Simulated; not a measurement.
# C2H4ClIn: a spread of methods and bases, part 2 of 2

Gaussian basis; the settings change from run to run. The steps go on from the part before.

## (7) wB97X-V/def2-TZVPP

Set apart from the defaults: the search for lower states set to full.

File in.yaml:

```yaml
crystal:
  periodic: [false, false, false]
  atoms:
    - {symbol: Cl, position_ang: [-1.997482, 0.584789, -0.349942]}
    - {symbol: C, position_ang: [-0.302512, 0.761119, -0.615582]}
    - {symbol: C, position_ang: [0.579777, 0.690750, 0.372101]}
    - {symbol: In, position_ang: [-0.108400, -2.273086, -0.598765]}
    - {symbol: H, position_ang: [-0.048652, 0.946175, -1.651229]}
    - {symbol: H, position_ang: [1.633900, 0.811891, 0.151153]}
    - {symbol: H, position_ang: [0.284831, 0.513423, 1.397306]}
    - {symbol: H, position_ang: [0.050638, -2.092262, 1.239258]}
basis:
  gaussian: {orbitals: def2-TZVPP}
hamiltonian: {xc: {name: wB97X-V}}
scf: {lower_state_search: full}
output: {forces: true}
```

Started as:

```
$ dft run in.yaml --threads 2 --pin off --events-out ev --progress --plain --max-ram 4352MiB
```

Log (excerpt; [...] marks lines left out):

```text
Functional definition: wB97X-V
  name "wB97X-V"
  cite "Mardirossian & Head-Gordon, Phys. Chem. Chem. Phys. 16, 9904 (2014) doi:10.1039/C3CP54374A"
  cite "Becke, J. Chem. Phys. 107, 8554 (1997) doi:10.1063/1.475007"
  cite "Vydrov & Van Voorhis, J. Chem. Phys. 133, 244103 (2010) doi:10.1063/1.3521275"
[...]
      + integral(e_c_pw_opposite_spin*poly(b97_u_opposite, cos0, cos1)) + vv10(b, c)
1358 factors; their error is unknown
287 factors; integrals over basis functions are off by at most 3.4e-5 eV
[...]
mean field -19832.59004295 eV, -728.8342410661 hartree, gradient 3.1e-5 eV, S^2 0.000000; 0 other end points of the search recorded, 0 dependent functions left out
[...]
reference -19832.59004049 eV, -728.8342409756 hartree; 27, 27 occupied and 183, 183 virtual orbitals, 1358 factors
Total energy: -19832.59004049 eV, -728.8342409756 hartree
Atom 0 at    -1.997482     0.584789    -0.349942 Å, force    -0.139108    -0.037269     0.037123 eV/Å
Atom 1 at    -0.302512     0.761119    -0.615582 Å, force     0.115940     0.099267     0.012777 eV/Å
Atom 2 at     0.579777     0.690750     0.372101 Å, force     0.003185     0.028531    -0.053226 eV/Å
Atom 3 at    -0.108400    -2.273086    -0.598765 Å, force     0.008787    -0.066872     0.109077 eV/Å
Atom 4 at    -0.048652     0.946175    -1.651229 Å, force     0.029291    -0.000117    -0.013359 eV/Å
Atom 5 at     1.633900     0.811891     0.151153 Å, force     0.026769     0.005689    -0.006792 eV/Å
Atom 6 at     0.284831     0.513423     1.397306 Å, force    -0.021801    -0.001674     0.022828 eV/Å
Atom 7 at     0.050638    -2.092262     1.239258 Å, force    -0.023064    -0.027555    -0.108430 eV/Å
Dipole moment:     0.245604     0.256572    -0.129062 e Å
```

Run time: 21 s. Hardware: 2 threads of Arm Neoverse V1, shared host; peak memory 0.7 GiB.

Largest force 0.153 eV/Å, dipole 1.82 D.

## (8) BHLYP/x2c-TZVPPall

Options: atoms shaken by 0.08 Å, finite nuclei.

File in.yaml:

```yaml
crystal:
  periodic: [false, false, false]
  atoms:
    - {symbol: Cl, position_ang: [-2.053186, 0.661628, -0.283340]}
    - {symbol: C, position_ang: [-0.201364, 0.829004, -0.661674]}
    - {symbol: C, position_ang: [0.642757, 0.860047, 0.373040]}
    - {symbol: In, position_ang: [-0.248115, -2.284382, -0.621407]}
    - {symbol: H, position_ang: [-0.041521, 0.825305, -1.616484]}
    - {symbol: H, position_ang: [1.647017, 0.771629, 0.314924]}
    - {symbol: H, position_ang: [0.204537, 0.620026, 1.330964]}
    - {symbol: H, position_ang: [0.120276, -2.058621, 1.263283]}
basis:
  gaussian: {orbitals: x2c-TZVPPall, nuclear_model: gaussian}
hamiltonian: {xc: {name: BHLYP}}
output: {forces: true}
```

Same command.

Log (excerpt; [...] marks lines left out):

```text
Functional definition: BHLYP
  name "BHLYP"
  cite "Becke, J. Chem. Phys. 98, 1372 (1993) doi:10.1063/1.464304"
  cite "Becke, Phys. Rev. A 38, 3098 (1988) doi:10.1103/PhysRevA.38.3098"
  cite "Lee, Yang & Parr, Phys. Rev. B 37, 785 (1988) doi:10.1103/PhysRevB.37.785"
[...]
1740 factors; their error is unknown
[...]
mean field -174727.17676415 eV, -6421.1053117485 hartree, gradient 3.3e-5 eV, S^2 0.000000; 0 other end points of the search recorded, 0 dependent functions left out
[...]
reference -174727.17693977 eV, -6421.1053182022 hartree; 41, 41 occupied and 179, 179 virtual orbitals, 1740 factors
Total energy: -174727.17693977 eV, -6421.1053182022 hartree
Relativity: scalar
Atom 0 at    -2.053186     0.661628    -0.283340 Å, force     2.434930     0.273665    -0.602751 eV/Å
Atom 1 at    -0.201364     0.829004    -0.661674 Å, force    -1.854965    -0.132595     6.701002 eV/Å
Atom 2 at     0.642757     0.860047     0.373040 Å, force    -4.444850    -1.212557    -0.442458 eV/Å
Atom 3 at    -0.248115    -2.284382    -0.621407 Å, force     0.109653     0.009127     0.615969 eV/Å
Atom 4 at    -0.041521     0.825305    -1.616484 Å, force     0.785352     0.280724    -5.127175 eV/Å
Atom 5 at     1.647017     0.771629     0.314924 Å, force     2.853745     0.274341    -0.606610 eV/Å
Atom 6 at     0.204537     0.620026     1.330964 Å, force     0.232603     0.590681     0.033223 eV/Å
Atom 7 at     0.120276    -2.058621     1.263283 Å, force    -0.116469    -0.083386    -0.571200 eV/Å
Dipole moment:     0.332716     0.133357    -0.226652 e Å
```

Run time: 13 s. Hardware: 2 threads of Arm Neoverse V1, shared host; peak memory 0.76 GiB.

Largest force 6.954 eV/Å, dipole 2.04 D.

## (9) rPW86-PBE/def2-mTZVPP

Options: charge +1, multiplicity 2, a point charge of 0.50 e beside it, D4 dispersion.

File in.yaml:

```yaml
crystal:
  periodic: [false, false, false]
  atoms:
    - {symbol: Cl, position_ang: [-1.997482, 0.584789, -0.349942]}
    - {symbol: C, position_ang: [-0.302512, 0.761119, -0.615582]}
    - {symbol: C, position_ang: [0.579777, 0.690750, 0.372101]}
    - {symbol: In, position_ang: [-0.108400, -2.273086, -0.598765]}
    - {symbol: H, position_ang: [-0.048652, 0.946175, -1.651229]}
    - {symbol: H, position_ang: [1.633900, 0.811891, 0.151153]}
    - {symbol: H, position_ang: [0.284831, 0.513423, 1.397306]}
    - {symbol: H, position_ang: [0.050638, -2.092262, 1.239258]}
basis:
  gaussian: {orbitals: def2-mTZVPP, point_charges: [{charge: 0.50, position_ang: [4.379, -0.077, 0.574]}]}
total_charge: 1
magnetization: {spin_polarized: true, initial_magnetization: 1}
hamiltonian: {xc: {name: rPW86-PBE}, dispersion: d4}
output: {forces: true}
```

Launched as before.

Log (excerpt; [...] marks lines left out):

```text
Functional definition: rPW86-PBE
  name "rPW86-PBE"
  cite "Murray, Lee & Langreth, J. Chem. Theory Comput. 5, 2754 (2009) doi:10.1021/ct900365q"
  cite "Perdew, Burke & Ernzerhof, Phys. Rev. Lett. 77, 3865 (1996) doi:10.1103/PhysRevLett.77.3865"
  parent pbe
[...]
1226 factors; their error is unknown
[...]
mean field -19847.48103397 eV, -729.3814748925 hartree, gradient 7.3e-5 eV, S^2 0.757137; 2 other end points of the search recorded, 0 dependent functions left out
[...]
reference -19847.48115388 eV, -729.3814792993 hartree; 27, 26 occupied and 94, 95 virtual orbitals, 1226 factors
Total energy: -19847.71751724 eV, -729.3901654923 hartree
Atom 0 at    -1.997482     0.584789    -0.349942 Å, force    -0.589361    -0.275781     0.003247 eV/Å
Atom 1 at    -0.302512     0.761119    -0.615582 Å, force    -0.136984     0.058290    -0.554900 eV/Å
Atom 2 at     0.579777     0.690750     0.372101 Å, force     0.620420    -0.370319     0.380402 eV/Å
Atom 3 at    -0.108400    -2.273086    -0.598765 Å, force    -0.315125     0.152218    -0.057919 eV/Å
Atom 4 at    -0.048652     0.946175    -1.651229 Å, force     0.071149     0.197715    -0.217481 eV/Å
Atom 5 at     1.633900     0.811891     0.151153 Å, force     0.127269     0.177860    -0.029302 eV/Å
Atom 6 at     0.284831     0.513423     1.397306 Å, force    -0.034240     0.122786     0.275442 eV/Å
Atom 7 at     0.050638    -2.092262     1.239258 Å, force    -0.002525    -0.113483     0.138068 eV/Å
Dipole moment:     0.280373    -0.406678    -0.079929 e Å
```

Run time: 13 s. Hardware: 2 threads of Arm Neoverse V1, shared host; peak memory 0.3 GiB.

Largest force 0.817 eV/Å, ⟨S²⟩ 0.757.

## (10) wB97X-V/x2c-TZVPPall

in.yaml, as its differences from that of step 9:

```diff
@@ -12,6 +12,4 @@
 basis:
-  gaussian: {orbitals: def2-mTZVPP, point_charges: [{charge: 0.50, position_ang: [4.379, -0.077, 0.574]}]}
-total_charge: 1
-magnetization: {spin_polarized: true, initial_magnetization: 1}
-hamiltonian: {xc: {name: rPW86-PBE}, dispersion: d4}
+  gaussian: {orbitals: x2c-TZVPPall}
+hamiltonian: {xc: {name: wB97X-V}}
 output: {forces: true}
```

The command is unchanged.

Log (excerpt; [...] marks lines left out):

```text
Functional definition: wB97X-V
  name "wB97X-V"
  cite "Mardirossian & Head-Gordon, Phys. Chem. Chem. Phys. 16, 9904 (2014) doi:10.1039/C3CP54374A"
  cite "Becke, J. Chem. Phys. 107, 8554 (1997) doi:10.1063/1.475007"
  cite "Vydrov & Van Voorhis, J. Chem. Phys. 133, 244103 (2010) doi:10.1063/1.3521275"
[...]
      + integral(e_c_pw_opposite_spin*poly(b97_u_opposite, cos0, cos1)) + vv10(b, c)
1548 factors; their error is unknown
283 factors; integrals over basis functions are off by at most 2.2e-5 eV
[...]
mean field -174722.70316531 eV, -6420.9409100232 hartree, gradient 6.6e-5 eV, S^2 0.000000; 0 other end points of the search recorded, 0 dependent functions left out
[...]
reference -174722.70316332 eV, -6420.9409099501 hartree; 41, 41 occupied and 179, 179 virtual orbitals, 1548 factors
Total energy: -174722.70316332 eV, -6420.9409099501 hartree
Relativity: scalar
Atom 0 at    -1.997482     0.584789    -0.349942 Å, force    -0.144185    -0.042533     0.038780 eV/Å
Atom 1 at    -0.302512     0.761119    -0.615582 Å, force     0.134258     0.098571     0.018785 eV/Å
Atom 2 at     0.579777     0.690750     0.372101 Å, force    -0.003154     0.026852    -0.062273 eV/Å
Atom 3 at    -0.108400    -2.273086    -0.598765 Å, force     0.006747    -0.057863     0.104015 eV/Å
Atom 4 at    -0.048652     0.946175    -1.651229 Å, force     0.028317    -0.001210    -0.010237 eV/Å
Atom 5 at     1.633900     0.811891     0.151153 Å, force     0.023187     0.005295    -0.006303 eV/Å
Atom 6 at     0.284831     0.513423     1.397306 Å, force    -0.021706    -0.001250     0.018984 eV/Å
Atom 7 at     0.050638    -2.092262     1.239258 Å, force    -0.023465    -0.027862    -0.101750 eV/Å
Dipole moment:     0.238295     0.262403    -0.128788 e Å
```

Run time: 25 s. Hardware: 2 threads of Arm Neoverse V1, shared host; peak memory 0.89 GiB.

Largest force 0.168 eV/Å, dipole 1.81 D.

## (11) All runs side by side

```csv
level,charge,multiplicity,geometry,functions,energy (eV),time
HF/ANO-RCC-VTZP,0,1,relaxed,218,-174621.290,39 s
wB97M-V/def2-TZVPP,0,1,relaxed,210,-19832.580,3.5 min
PBE/def2-TZVPP,0,1,shaken,210,-19826.353,27 s
wB97M-V/def2-SVPD,0,3,relaxed,131,-19823.589,80 s
SVWN5/STO-3G,0,1,relaxed,50,-168973.964,0.8 s
wB97X-V/def2-TZVPP,0,1,relaxed,210,-19832.590,21 s
BHLYP/x2c-TZVPPall,0,1,shaken,220,-174727.177,13 s
rPW86-PBE/def2-mTZVPP,1,2,"relaxed, point charge",121,-19847.718,13 s
wB97X-V/x2c-TZVPPall,0,1,relaxed,220,-174722.703,25 s
```

## (12) Results

This closing draws on all 2 parts.

| quantity | value |
| --- | --- |
| runs | 9 |
| quickest | SVWN5/STO-3G, 0.8 s |
| slowest | wB97M-V/def2-TZVPP, 3.5 min |
| spread of total energies, same state and geometry | 154890.1 eV |
| dipole, same state and geometry | 1.78 to 2.07 D |

In words: Run time spans a factor of 259, from SVWN5/STO-3G to wB97M-V/def2-TZVPP. The jobs differ in tasks and options as well as level. Total energies at one charge and spin differ by 154890 eV between levels, so only differences within one level mean anything. Some of these runs are scalar-relativistic and others not, which shifts the totals of all-electron atoms past neon by eV; core potentials, where a basis has them, take the core out of the total altogether. At the PBE0-D4/def2-TZVP geometry and in the same state, runs without warnings or point charges leave forces up to 0.92 eV/Å (HF/ANO-RCC-VTZP), against 7.0 eV/Å where the atoms were moved. At that geometry and state the dipole changes by 16 % between the lowest and highest value.
